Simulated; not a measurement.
**LaGa2 (P6/mmm): comparison of functionals at one structure from a Python script**

Wanted for LaGa2 (P6/mmm): a comparison of functionals at one structure.

Program: an electronic-structure code through its Python package. The levels of theory stand in the script. These are calculated values, not measurements.

### Step 1. The structure

It takes space group P6/mmm (No. 191, hexagonal). Conventional cell: a = 4.320 Å, b = 4.320 Å, c = 4.416 Å, α = 90.00°, β = 90.00°, γ = 120.00°. La (site symmetry 6/mmm) is surrounded by 12 Ga at 3.33 Å. Ga (site symmetry -6m2) has 3 Ga at 2.49 Å as nearest neighbours.

No structure file is read: the coordinates are typed or built in the script.

### Step 2. The script

Contents of laga2.py:

```python
"""Functional comparison for LaGa2 (totals differ with the potentials too)."""

from dataclasses import dataclass
import csv

import dft as az
from ase import Atoms


@dataclass
class Settings:
    cutoff_ev: int = 420
    width_ev: float = 0.1
    kmesh: tuple[int, ...] = (7, 7, 6)


settings = Settings()

atoms = Atoms(
    ["La", "Ga", "Ga"],
    scaled_positions=[
        (0.0, 0.0, 0.0),
        (1 / 3, 2 / 3, 0.5),
        (2 / 3, 1 / 3, 0.5),
    ],
    cell=[
        (4.32, 0.0, 0.0),
        (-2.16, 3.74123, 0.0),
        (0.0, 0.0, 4.416),
    ],
    pbc=True,
)
crystal = az.Crystal.from_ase(atoms)

job = (
    crystal.calculation()
    .basis(settings.cutoff_ev)
    .occupations(az.OccupationsMethod.FERMI_DIRAC, width=settings.width_ev)
    .pseudopotentials("paw")
    .kpoints(*settings.kmesh)
    .stress()
)

rows = []
for value in ["lda", "blyp", "pbesol"]:
    rep = job.functional(value).run().report
    rows.append((value, rep["free_energy_ev"] / len(rep["lattice"]["sites"]), rep["n_iterations"], sum(rep["stress_gpa"][i][i] for i in range(3)) / 3, rep["n_kpoints"]))

with open("xc.csv", "w", newline="") as handle:
    writer = csv.writer(handle)
    writer.writerow(["functional", "F/atom (eV)", "iterations", "P (GPa)", "k-points"])
    writer.writerows([round(v, 5) if isinstance(v, float) else v for v in row] for row in rows)
print(open("xc.csv").read())
```

### Step 3. The input behind the calls

The package turns the script's settings into the engine's input (first run):

```yaml
crystal:
  lattice:
    - [4.32, 0.0, 0.0]
    - [-2.16, 3.74123, 0.0]
    - [0.0, 0.0, 4.416]
  atoms:
    - { symbol: La, position: [0.0, 0.0, 0.0] }
    - { symbol: Ga, position: [0.3333333333333333, 0.6666666666666666, 0.5] }
    - { symbol: Ga, position: [0.6666666666666665, 0.3333333333333333, 0.5] }
basis:
  ecutwfc: 420.0
kpoints:
  mp_grid:
    grid: [7, 7, 6]
hamiltonian:
  xc: lda
  pseudopotentials:
    kind: paw
scf:
  occupations:
    method: fermi_dirac
    width: 0.1
output:
  stress: true
```

### Step 4. Running it

Run with:

```console
$ python laga2.py
```

Output:

```text
functional,F/atom (eV),iterations,P (GPa),k-points
lda,-4497.41431,7,-4.37866,32
blyp,-4618.86064,8,4.4794,32
pbesol,-4549.95047,7,-2.21839,32
```

Run time: 9.2 s. Hardware: 1 thread of AMD EPYC 7R43 (Zen 3), shared host; peak memory 0.47 GiB.

### Step 5. Inputs of later runs

The engine's inputs for the other runs:

Run 2, against run 1:

```diff
@@ -16 +16 @@
-  xc: lda
+  xc: blyp
```

Run 3, against run 1:

```diff
@@ -16 +16 @@
-  xc: lda
+  xc: pbesol
```

### Step 6. The engine's runs

From the records of these 3 runs:

| run | functional | energy (eV/atom) | pressure (GPa) | SCF cycles | CPU time (s) |
| --- | --- | --- | --- | --- | --- |
| 1 | lda | -4497.4143 | -4.38 | 7 | 2.6 |
| 2 | blyp | -4618.8606 | 4.48 | 8 | 2.8 |
| 3 | pbesol | -4549.9505 | -2.22 | 7 | 2.6 |

Energies are free energies F = E - TS of the smeared occupations. Totals hang on method, basis and potentials, so only like runs compare.

### Step 7. Outcome

| quantity | value |
| --- | --- |
| runs compared | 3 |
| pressure at this cell | -4.4 (lda) to 4.5 GPa (blyp) |

From lowest to highest: LDA (-4.4 GPa), PBEsol (-2.2 GPa) and BLYP (4.5 GPa). At a fixed cell a lower pressure usually means a smaller equilibrium volume, so LDA prefers the smallest cell and BLYP the largest. What to keep in mind:
- The mesh is modest for a metal, so energies can be off by several to tens of meV an atom and pressures by half a GPa or more; differences at equal mesh fare better.
- Pressure is positive in compression.
- Total energies of different functionals can't be compared; pressures, moments and gaps at this one structure can.
